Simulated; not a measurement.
# C5H4ClN: single points with varied inputs, part 2 of 2

Gaussian basis; the settings change from run to run. The steps go on from the part before.

## (9) BHLYP/def2-SVP

Set apart from the defaults: charge +1, multiplicity 2, the search for lower states set to full.

File in.yaml:

```yaml
crystal:
  periodic: [false, false, false]
  atoms:
    - {symbol: Cl, position_ang: [-0.975137, -2.862546, -0.721884]}
    - {symbol: C, position_ang: [-0.416069, -1.251525, -0.419129]}
    - {symbol: C, position_ang: [-0.334280, -0.814925, 0.897727]}
    - {symbol: C, position_ang: [0.114899, 0.474512, 1.110122]}
    - {symbol: C, position_ang: [0.457489, 1.260000, 0.018916]}
    - {symbol: C, position_ang: [0.332494, 0.711053, -1.245096]}
    - {symbol: N, position_ang: [-0.098377, -0.528628, -1.466550]}
    - {symbol: H, position_ang: [-0.614126, -1.468814, 1.712380]}
    - {symbol: H, position_ang: [0.196314, 0.861547, 2.119335]}
    - {symbol: H, position_ang: [0.813415, 2.274780, 0.143762]}
    - {symbol: H, position_ang: [0.588577, 1.287648, -2.128884]}
basis:
  gaussian: {orbitals: def2-SVP}
total_charge: 1
magnetization: {spin_polarized: true, initial_magnetization: 1}
hamiltonian: {xc: {name: BHLYP}}
scf: {lower_state_search: full}
output: {forces: true}
```

Run with:

```sh
$ dft run in.yaml --threads 4 --pin off --events-out ev --progress --plain --max-ram 10444MiB
```

Standard output (excerpt; [...] marks lines left out):

```text
Functional definition: BHLYP
  name "BHLYP"
  cite "Becke, J. Chem. Phys. 98, 1372 (1993) doi:10.1063/1.464304"
  cite "Becke, Phys. Rev. A 38, 3098 (1988) doi:10.1103/PhysRevA.38.3098"
  cite "Lee, Yang & Parr, Phys. Rev. B 37, 785 (1988) doi:10.1103/PhysRevB.37.785"
[...]
1234 factors; integrals over basis functions are off by at most 1.5e-3 eV
[...]
mean field -19240.11049314 eV, -707.0610192075 hartree, gradient 1.8e-5 eV, S^2 0.781827; 6 other end points of the search recorded, 0 dependent functions left out
[...]
reference -19240.11065725 eV, -707.0610252387 hartree; 29, 28 occupied and 93, 94 virtual orbitals, 1234 factors
Total energy: -19240.11065725 eV, -707.0610252387 hartree
Atom 0 at    -0.975137    -2.862546    -0.721884 Å, force     0.504249     1.466190     0.356276 eV/Å
Atom 1 at    -0.416069    -1.251525    -0.419129 Å, force    -0.632587    -2.121943    -2.234725 eV/Å
Atom 2 at    -0.334280    -0.814925     0.897727 Å, force     0.177830     0.782142     1.804468 eV/Å
Atom 3 at     0.114899     0.474512     1.110122 Å, force    -0.016610     0.048097     0.599441 eV/Å
Atom 4 at     0.457489     1.260000     0.018916 Å, force     0.064392     0.479765     1.896855 eV/Å
Atom 5 at     0.332494     0.711053    -1.245096 Å, force    -0.556977    -1.942206    -2.437231 eV/Å
Atom 6 at    -0.098377    -0.528628    -1.466550 Å, force     0.432543     1.200738    -0.057065 eV/Å
Atom 7 at    -0.614126    -1.468814     1.712380 Å, force    -0.021843    -0.045781     0.095705 eV/Å
Atom 8 at     0.196314     0.861547     2.119335 Å, force     0.002274     0.007603     0.009221 eV/Å
Atom 9 at     0.813415     2.274780     0.143762 Å, force     0.029668     0.085340     0.014709 eV/Å
Atom 10 at     0.588577     1.287648    -2.128884 Å, force     0.017061     0.040056    -0.047652 eV/Å
Dipole moment:     0.244356     0.774495     0.578138 e Å
```

Wall time 17 s (4 threads of Arm Neoverse N1, shared host); peak memory 0.45 GiB.

Largest force 3.166 eV/Å, ⟨S²⟩ 0.782.

## (10) wB97/6-31++G**

This run has atoms shaken by 0.03 Å.

File in.yaml:

```yaml
crystal:
  periodic: [false, false, false]
  atoms:
    - {symbol: Cl, position_ang: [-0.980612, -2.814750, -0.664953]}
    - {symbol: C, position_ang: [-0.436767, -1.258814, -0.418427]}
    - {symbol: C, position_ang: [-0.370342, -0.817184, 0.861957]}
    - {symbol: C, position_ang: [0.110469, 0.467034, 1.128351]}
    - {symbol: C, position_ang: [0.459526, 1.209525, 0.063277]}
    - {symbol: C, position_ang: [0.366978, 0.677576, -1.291380]}
    - {symbol: N, position_ang: [-0.103927, -0.560444, -1.436314]}
    - {symbol: H, position_ang: [-0.590354, -1.471714, 1.691432]}
    - {symbol: H, position_ang: [0.213045, 0.891916, 2.087646]}
    - {symbol: H, position_ang: [0.770275, 2.209858, 0.103850]}
    - {symbol: H, position_ang: [0.636338, 1.267434, -2.089819]}
basis:
  gaussian: {orbitals: "6-31++G**"}
hamiltonian: {xc: {name: wB97}}
```

The command is unchanged.

Standard output (excerpt; [...] marks lines left out):

```text
Functional definition: wB97
  name "wB97"
  cite "Chai & Head-Gordon, J. Chem. Phys. 128, 084106 (2008) doi:10.1063/1.2834918"
  cite "Becke, J. Chem. Phys. 107, 8554 (1997) doi:10.1063/1.475007"
[...]
  # The coefficients of nought are those of the uniform gas.
[...]
      + integral(e_c_pw_opposite_spin*poly(b97_u_opposite, 1, cos1, cos2, cos3, cos4))
1632 factors; their error is unknown
551 factors; integrals over basis functions are off by at most 3.5e-5 eV
[...]
mean field -19260.47319360 eV, -707.8093346472 hartree, gradient 8.9e-5 eV, S^2 0.000000; 0 other end points of the search recorded, 0 dependent functions left out
reference -19260.47317115 eV, -707.8093338220 hartree; 29, 29 occupied and 132, 132 virtual orbitals, 1632 factors
Total energy: -19260.47317115 eV, -707.8093338220 hartree
```

Run time: 10 s. Hardware: 4 threads of Arm Neoverse N1, shared host; peak memory 0.39 GiB.

## (11) All runs side by side

```
              level  charge  multiplicity              geometry  functions  energy (eV)     time
  rPW86-PBE/pcseg-2       0             1               relaxed        270   -19291.522      6 s
rPW86-PBE/def2-TZVP       0             1                scaled        247   -19290.483     11 s
  CAM-B3LYP/cc-pVTZ       0             1               relaxed        270   -19262.384    5.5 s
     B3LYP5/cc-pVDZ       0             1                shaken        122   -19293.695    3.6 s
         wB97/6-31G      -1             2                scaled         75   -19244.994  1.7 min
    wPBEh/6-31++G**       0             1               relaxed        161   -19251.665    6.5 s
    PBE-QIDH/STO-3G       0             1  shaken, point charge         43   -19021.267    3.2 s
     BHLYP/def2-SVP       1             2               relaxed        122   -19240.111     17 s
     wB97/6-31++G**       0             1                shaken        161   -19260.473     10 s
```

## (12) Summary of results

This closing draws on all 2 parts.

```
                                         quantity                   value
                                             runs                       9
                                         quickest  PBE-QIDH/STO-3G, 3.2 s
                                          slowest     wB97/6-31G, 1.7 min
spread of total energies, same state and geometry                 39.9 eV
                  dipole, same state and geometry          3.20 to 3.49 D
```

wB97/6-31G took 32 times as long as PBE-QIDH/STO-3G. The jobs differ in tasks and options as well as level. Total energies at one charge and spin differ by 40 eV between levels, so only differences within one level mean anything. At the PBE0-D4/def2-TZVP geometry and in the same state, the sound runs without point charges leave forces up to 0.76 eV/Å (rPW86-PBE/pcseg-2), against 3.2 eV/Å where the atoms were moved.
